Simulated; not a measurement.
# N₂ on a C(111) slab cut from the C2/m phase: a probe moved over the surface at fixed height

Aim: map the energy of N₂ on a C(111) slab cut from the C2/m phase (16 atoms of substrate and one adsorbate in a 2 × 1 cell) over two coordinates, and find its wells, ridges and stiffness.

Method: DFT PBE+D3(BJ), scalar-relativistic, plane waves, PAW.

9 further runs of the same task are left out: 9 set aside as unsound or not needed. Runs told in other sessions of the task aren't counted.

## Step 1: The system as given

Symmetry: C2/m, No. 12, monoclinic system. Conventional cell: a = 4.269 Å, b = 2.465 Å, c = 3.661 Å, α = 90.00°, β = 112.72°, γ = 90.00°. Around C (site symmetry m) lie 3 C at 1.42 Å.

Cell or atoms stand a little off a more symmetric structure (R-3m at a tolerance of 0.3 Å), so results at this geometry aren't those of that ideal crystal.

Coordinates:

```cif
data_structure
_symmetry_space_group_name_H-M 'C2/m'
_symmetry_Int_Tables_number 12
_cell_length_a 4.2694
_cell_length_b 2.4649
_cell_length_c 3.6608
_cell_angle_alpha 90.000
_cell_angle_beta 112.717
_cell_angle_gamma 90.000
_cell_volume 35.54
loop_
_atom_site_label
_atom_site_type_symbol
_atom_site_symmetry_multiplicity
_atom_site_Wyckoff_symbol
_atom_site_fract_x
_atom_site_fract_y
_atom_site_fract_z
_atom_site_occupancy
C1 C 4 i 0.83337 0.00000 0.00011 1
```

It goes back to an entry of the Materials Project, which need not be the stable form.

It is the result of an earlier relaxation at this level (volume 8.88 Å³/atom; gap on the mesh: 0.69 eV).

## Step 2: Plan of the scan

Atoms count from 1 in the order of the input.

N2 is moved over the surface cell at a fixed height above a rigid substrate; the origin of the map has the adsorbate above C15; the height is held at 3.20 Å.

- position of N17 along the first surface vector, from above C15: 4 values from 0.00 to 0.75, periodic
- position of N17 along the second surface vector, from above C15: 4 values from 0.00 to 0.75, periodic

Nothing else is relaxed. Points are written as (first, second).

The two vectors of the plane (Å): (2.465, 0.000, 0.000); (-0.008, 4.413, 0.000).

Of the runs on the grid, 8 are shown in the steps below; the others differ only in the two coordinates.

## Step 3: Point (0/4, 0/4) of the map's two axes

The cell repeats along c, and a dipole correction in the vacuum removes the field between the copies.

Contents of input.yaml:

```yaml
crystal:
  lattice:
    - [4.929886713, 0.0, 0.0]
    - [-0.0081547558, 4.4132984516, 0.0]
    - [0.0, 0.0, 23.6150337471]
  atoms:
    - { symbol: C, position: [0.3745684085, 0.7405378974, 0.1693836241] }
    - { symbol: C, position: [0.8745684085, 0.7405378974, 0.1693836241] }
    - { symbol: C, position: [0.1243974091, 0.6365956441, 0.1924179608] }
    - { symbol: C, position: [0.6243974091, 0.6365956441, 0.1924179608] }
    - { symbol: C, position: [0.1240513173, 0.4291046681, 0.238549269] }
    - { symbol: C, position: [0.6240513173, 0.4291046681, 0.238549269] }
    - { symbol: C, position: [0.3738803179, 0.3251624149, 0.2615836057] }
    - { symbol: C, position: [0.8738803179, 0.3251624149, 0.2615836057] }
    - { symbol: C, position: [0.3735338584, 0.1126520408, 0.3077166148] }
    - { symbol: C, position: [0.8735338584, 0.1126520408, 0.3077166148] }
    - { symbol: C, position: [0.1233638388, 0.0072945126, 0.3296949545] }
    - { symbol: C, position: [0.6233638388, 0.0072945126, 0.3296949545] }
    - { symbol: C, position: [0.1229920122, 0.78104549, 0.3756054437] }
    - { symbol: C, position: [0.6229920122, 0.78104549, 0.3756054437] }
    - { symbol: C, position: [0.3728273188, 0.682677453, 0.3944535437] }
    - { symbol: C, position: [0.8728273188, 0.682677453, 0.3944535437] }
    - { symbol: "N", position: [0.3728273188, 0.682677453, 0.529960443] }
    - { symbol: "N", position: [0.3728273188, 0.682677453, 0.5765409397] }
basis:
  ecutwfc: 420
kpoints:
  mp_grid: { grid: [6, 6, 1] }
hamiltonian:
  xc: pbe
  pseudopotentials: { kind: paw, paw: { folder: soft_1 } }
  dispersion: d3bj
scf:
  occupations: { method: gaussian, width: 0.05 }
output:
  forces: true
  eigenvalues: true
efield:
  axis: 3
  dipole_correction: true
  ramp_width: 0.04
```

Command:

```
> dft run input.yaml --threads 1 --pin off --max-ram 3072MiB --backend cpu --events-out ev --progress --plain --runs-dir out
```

The log of the run (excerpt; [...] marks lines left out):

```text
Warning: RAYON_NUM_THREADS=1 ignored (pool sized by the plan → 1); use --threads N
[...]
Pseudopotentials: kind: paw
Pseudopotential: C, paw, valence charge 4, recommended cutoff 420 eV (normal), <dir>
Pseudopotential: N, paw, valence charge 5, recommended cutoff 420 eV (normal), <dir>
Functional definition: PBE
[...]
Crystal: 18 atoms, lattice volume = 513.794 Å³
Basis set: ecut = 420 eV, 10009 PW (Γ), exchange–correlation on 72×60×320 points (8 copies of the dense FFT grid, shifted against one another)
Bands: 55, of which v1, the nominal top of the filled ones, is band 37 counted from 1 (36 counted from 0)
Symmetry: 1 space group operations
Space group: P1 (ITA 1), of the structure as read, at distance tolerance 8.0e-5 Å
k-points: 20 of 36 (time reversal used)
[...]
SCF iter   1: F=—  HF=-4780.596597 eV  |F-HF|=—  |Δ(HF+E_count)|=         —  Δρ=7.18e-2  dr2=2.80e1  ethr=3.10e-3  p=0.000 e·Å  D=3.55e-7 V/Å  ΔV_dip=-0.00 eV  dr2_dipole=2.30e0  V_vac-E_F(+/−)=8.68/8.68 eV  ⟨swp⟩=8.8  Hψ=5711  notcnv=0  defer=119
[...]
SCF iter  18: F=-4771.822537 eV  HF=-4771.822537 eV  |F-HF|=3.81e-8  |Δ(HF+E_count)|=   2.19e-7  Δρ=2.10e-6  dr2=3.22e-8  ethr=1.35e-10  p=0.078 e·Å  D=2.76e-2 V/Å  ΔV_dip=-0.65 eV  dr2_dipole=4.85e-9  V_vac-E_F(+/−)=5.69/6.34 eV  ⟨swp⟩=27.4  Hψ=9456  notcnv=0
[...]
SCF converged after 18 iterations
Free energy (F): -4771.822537 eV
[...]
E sigma→0 (E₀):  -4771.810841 eV
Entropy (-TS):   -0.023392 eV (-1.300 meV/atom)
Fermi energy:    -2.072036 eV
Dipole field:    D = 0.027557 V/Å  (p = 0.078246 e·Å, saw-weighted, corrected)
Work function:   Φ+ = 5.6881 eV   Φ− = 6.3388 eV
Levels:          The Fermi level and band energies are counted from a zero that moves with the ramp; work functions are not
[...]
--- Forces (eV/Å), atoms counted from 1 ---
  atom   1  C      0.00046408    -1.19834376     1.55704181
  atom   2  C      0.00044957    -1.19101293     1.55882006
  atom   3  C     -0.00224872     1.87189522    -2.31318150
  atom   4  C      0.00078208     1.87189649    -2.31316322
  atom   5  C      0.00020048    -0.83966521     0.99413981
  atom   6  C      0.00012273    -0.83966937     0.99413556
  atom   7  C     -0.00000552     0.16254902    -0.21517946
  atom   8  C     -0.00000133     0.15609239    -0.21969354
[...]
--- Band table (eV; the first three rows and the last of 20) ---
[...]
```

It took 77 s on 1 thread of Arm Neoverse V2, shared host; peak memory 0.74 GiB.

This gives work function 5.69 eV (top face), 6.34 eV (bottom face); dipole along +c 0.078 e·Å per cell.

## Step 4: Point (0/4, 2/4) of the map's two axes

input.yaml: that of step 3 with these lines changed.

```diff
@@ -22,4 +22,4 @@
     - { symbol: C, position: [0.8728273188, 0.682677453, 0.3944535437] }
-    - { symbol: "N", position: [0.3728273188, 0.682677453, 0.529960443] }
-    - { symbol: "N", position: [0.3728273188, 0.682677453, 0.5765409397] }
+    - { symbol: "N", position: [0.3728273188, 1.182677453, 0.529960443] }
+    - { symbol: "N", position: [0.3728273188, 1.182677453, 0.5765409397] }
 basis:
```

Command:

```
> dft run input.yaml --threads 1 --pin off --max-ram 3072MiB --backend cpu --events-out ev --progress --plain --runs-dir out
```

The log of the run (excerpt; [...] marks lines left out):

```text
Warning: RAYON_NUM_THREADS=1 ignored (pool sized by the plan → 1); use --threads N
[...]
[... 4 set-up lines as earlier in the session ...]
[...]
Crystal: 18 atoms, lattice volume = 513.794 Å³
Basis set: ecut = 420 eV, 10009 PW (Γ), exchange–correlation on 72×60×320 points (8 copies of the dense FFT grid, shifted against one another)
Bands: 55, of which v1, the nominal top of the filled ones, is band 37 counted from 1 (36 counted from 0)
[... 2 set-up lines as earlier in the session ...]
k-points: 20 of 36 (time reversal used)
[...]
SCF converged after 19 iterations
Free energy (F): -4771.835756 eV
[...]
E sigma→0 (E₀):  -4771.823987 eV
Entropy (-TS):   -0.023538 eV (-1.308 meV/atom)
Fermi energy:    -2.133244 eV
Dipole field:    D = 0.021996 V/Å  (p = 0.062455 e·Å, saw-weighted, corrected)
Work function:   Φ+ = 5.8224 eV   Φ− = 6.3418 eV
Levels:          The Fermi level and band energies are counted from a zero that moves with the ramp; work functions are not
[...]
--- Forces (eV/Å), atoms counted from 1 ---
  atom   1  C      0.00045410    -1.19407250     1.55486956
  atom   2  C      0.00046717    -1.19213137     1.55431398
  atom   3  C     -0.00132013     1.87168523    -2.31015295
  atom   4  C     -0.00015581     1.87169384    -2.31016966
  atom   5  C     -0.00013801    -0.83875685     0.99462225
  atom   6  C      0.00046928    -0.83875337     0.99463065
  atom   7  C     -0.00000505     0.15611125    -0.21877098
  atom   8  C     -0.00000951     0.15628464    -0.21942081
[...]
--- Band table (eV; the first three rows and the last of 20) ---
[...]
```

It took 76 s on 1 thread of Arm Neoverse V2, shared host; peak memory 0.74 GiB.

Read from this run: work function 5.82 eV (top face), 6.34 eV (bottom face); dipole along +c 0.062 e·Å per cell.

## Step 5: The run at (0/4, 1/4) of the map's two axes

input.yaml: that of step 4 with these lines changed.

```diff
@@ -22,4 +22,4 @@
     - { symbol: C, position: [0.8728273188, 0.682677453, 0.3944535437] }
-    - { symbol: "N", position: [0.3728273188, 1.182677453, 0.529960443] }
-    - { symbol: "N", position: [0.3728273188, 1.182677453, 0.5765409397] }
+    - { symbol: "N", position: [0.3728273188, 0.932677453, 0.529960443] }
+    - { symbol: "N", position: [0.3728273188, 0.932677453, 0.5765409397] }
 basis:
```

Command:

```
> dft run input.yaml --threads 1 --pin off --max-ram 3072MiB --backend cpu --events-out ev --progress --plain --runs-dir out
```

The log of the run (excerpt; [...] marks lines left out):

```text
[...]
SCF converged after 18 iterations
Free energy (F): -4771.833588 eV
[...]
E sigma→0 (E₀):  -4771.821809 eV
Entropy (-TS):   -0.023558 eV (-1.309 meV/atom)
Fermi energy:    -2.114523 eV
Dipole field:    D = 0.023892 V/Å  (p = 0.067840 e·Å, saw-weighted, corrected)
Work function:   Φ+ = 5.7772 eV   Φ− = 6.3414 eV
Levels:          The Fermi level and band energies are counted from a zero that moves with the ramp; work functions are not
[...]
--- Forces (eV/Å), atoms counted from 1 ---
  atom   1  C      0.00046435    -1.19548630     1.55448784
  atom   2  C      0.00045124    -1.19101248     1.55555945
  atom   3  C     -0.00119608     1.87201191    -2.31063177
  atom   4  C     -0.00027329     1.87199981    -2.31061871
  atom   5  C     -0.00024503    -0.83866406     0.99439736
  atom   6  C      0.00057720    -0.83865265     0.99440401
  atom   7  C     -0.00001057     0.15755286    -0.21606843
  atom   8  C     -0.00000297     0.15534173    -0.21983918
[...]
--- Band table (eV; the first three rows and the last of 20) ---
[...]
```

Wall time 73 s (1 thread of Arm Neoverse V2, shared host); peak memory 0.74 GiB.

Read from this run: work function 5.78 eV (top face), 6.34 eV (bottom face); dipole along +c 0.068 e·Å per cell.

## Step 6: The run at (1/4, 2/4) of the map's two axes

input.yaml: that of step 5 with these lines changed.

```diff
@@ -22,4 +22,4 @@
     - { symbol: C, position: [0.8728273188, 0.682677453, 0.3944535437] }
-    - { symbol: "N", position: [0.3728273188, 0.932677453, 0.529960443] }
-    - { symbol: "N", position: [0.3728273188, 0.932677453, 0.5765409397] }
+    - { symbol: "N", position: [0.4978273188, 1.182677453, 0.529960443] }
+    - { symbol: "N", position: [0.4978273188, 1.182677453, 0.5765409397] }
 basis:
```

Command:

```
> dft run input.yaml --threads 1 --pin off --max-ram 3072MiB --backend cpu --events-out ev --progress --plain --runs-dir out
```

The log of the run (excerpt; [...] marks lines left out):

```text
[...]
SCF converged after 19 iterations
Free energy (F): -4771.836701 eV
[...]
E sigma→0 (E₀):  -4771.824935 eV
Entropy (-TS):   -0.023532 eV (-1.307 meV/atom)
Fermi energy:    -2.134806 eV
Dipole field:    D = 0.021851 V/Å  (p = 0.062044 e·Å, saw-weighted, corrected)
Work function:   Φ+ = 5.8259 eV   Φ− = 6.3419 eV
Levels:          The Fermi level and band energies are counted from a zero that moves with the ramp; work functions are not
[...]
--- Forces (eV/Å), atoms counted from 1 ---
  atom   1  C     -0.00241654    -1.19386756     1.55489588
  atom   2  C      0.00333536    -1.19250320     1.55450068
  atom   3  C     -0.00114131     1.86979856    -2.30797171
  atom   4  C     -0.00032407     1.87365925    -2.31249967
  atom   5  C     -0.00004522    -0.83870669     0.99475653
  atom   6  C      0.00038798    -0.83875596     0.99441607
  atom   7  C      0.00001982     0.15609899    -0.21880943
  atom   8  C     -0.00005790     0.15622705    -0.21927745
[...]
--- Band table (eV; the first three rows and the last of 20) ---
[...]
```

Run time: 75 s. Hardware: 1 thread of Arm Neoverse V2, shared host; peak memory 0.74 GiB.

This gives work function 5.83 eV (top face), 6.34 eV (bottom face); dipole along +c 0.062 e·Å per cell.

(Part 1 of 2 ends here.)
